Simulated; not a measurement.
# MgB2 (P6/mmm): equation of state and elastic constants

How stiff is MgB2 (P6/mmm)? Energies and pressures are computed at volumes on both sides of the relaxed cell and fitted, then the elastic tensor.

Program: an electronic-structure code. Level of theory: DFT PBEsol, scalar-relativistic, plane waves, PAW. These are calculated values, not measurements.

### 1 Starting point

Symmetry: P6/mmm, No. 191, hexagonal system. Conventional cell: a = 3.067 Å, b = 3.067 Å, c = 3.488 Å, α = 90.00°, β = 90.00°, γ = 120.00°. Mg (site symmetry 6/mmm) is surrounded by 12 B at 2.49 Å. B (site symmetry -6m2) has 3 B at 1.77 Å and 6 Mg at 2.49 Å as nearest neighbours.

Coordinates:

```cif
data_structure
_symmetry_space_group_name_H-M 'P6/mmm'
_symmetry_Int_Tables_number 191
_cell_length_a 3.0665
_cell_length_b 3.0665
_cell_length_c 3.4879
_cell_angle_alpha 90.000
_cell_angle_beta 90.000
_cell_angle_gamma 120.000
_cell_volume 28.40
loop_
_atom_site_label
_atom_site_type_symbol
_atom_site_symmetry_multiplicity
_atom_site_Wyckoff_symbol
_atom_site_fract_x
_atom_site_fract_y
_atom_site_fract_z
_atom_site_occupancy
Mg1 Mg 1 a 0.00000 0.00000 0.00000 1
B1 B 2 d 0.33333 0.66667 0.50000 1
```

An earlier run at PBEsol left this cell at 9.468 Å³/atom and -0.03 GPa (12×12×10 mesh).

Volume factors to run: 0.980, 1.020, 0.960, 1.040.

### 2 At 0.980 of the relaxed volume

Contents of input.yaml:

```yaml
crystal:
  lattice:
    - [3.0459473666, 0.0, 0.0]
    - [-1.5229736833, 2.6378677981, 0.0]
    - [0.0, 0.0, 3.4645350754]
  atoms:
    - { symbol: Mg, position: [0.0, 0.0, 0.0] }
    - { symbol: B, position: [0.3333333333, 0.6666666667, 0.5] }
    - { symbol: B, position: [0.6666666667, 0.3333333333, 0.5] }
basis:
  ecutwfc: 420
  ecutrho_ratio: 4
kpoints:
  mp_grid: { grid: [12, 12, 10] }
hamiltonian:
  xc: pbesol
scf:
  occupations: { method: gaussian, width: 0.05 }
output:
  forces: true
  stress: true
  eigenvalues: true
relax:
  f_tol: 0.01
  max_steps: 40
  cell: { stress_tol: 0.1, fix: [volume] }
```

Further steps of the session: Scaling the volume by 1.020; Volume × 0.960; At 1.040 of the relaxed volume; Elastic constants, atoms relaxed.

Q: Predict the outcome of this session. Wanted: V0; B0; B0′; scatter of the fit; C11, C12, C44; K, G, E; Poisson's ratio.

As calculated:

| quantity | value |
| --- | --- |
| V0 | 9.466 Å³/atom |
| B0 | 148 GPa |
| B0′ | 3.6 |
| scatter of the fit | 0.002 meV/atom |
| C11, C12, C44 | 479, 53, 87 GPa |
| K, G, E (Hill) | 152, 145, 330 GPa |
| Poisson's ratio | 0.14 |

In words: The fitted minimum lies at 9.47 Å³/atom, and the bulk modulus is 148 GPa. One per cent of compression takes about 1.5 GPa. A measured bulk modulus of MgB2 is 155 GPa (300 K; powder; “Raman spectrum and lattice parameters of MgB2 as a function of pressure”, 2001, arxiv:cond-mat/0104042); the calculated 148 GPa misses it by -4.4 %. All eigenvalues of the tensor are positive, so the cell is mechanically stable. K/G = 1.05 lies under Pugh's 1.75, an empirical mark of brittle behaviour drawn from metals, and the universal anisotropy index of 1.06 is large. The tensor's bulk modulus (Hill average) differs from the fitted one by +3 %. These are values at 0 K without zero-point motion.

**Sources of the measured values.**

From “Raman spectrum and lattice parameters of MgB2 as a function of pressure”, 2001, arxiv:cond-mat/0104042, for a powder of MgB2 at 300 K: bulk modulus 155 ± 10 GPa.

Wall-clock times with 3 atoms in the input, where recorded: PBEsol fixed-volume relaxation (4 runs), 4.5 to 4.8 s each; PBEsol single point, 4.7 s; PBEsol elastic-constant run, 41 s. They ran on 4 threads (processor not recorded). This isn't a like-for-like benchmark. The program was a development build.
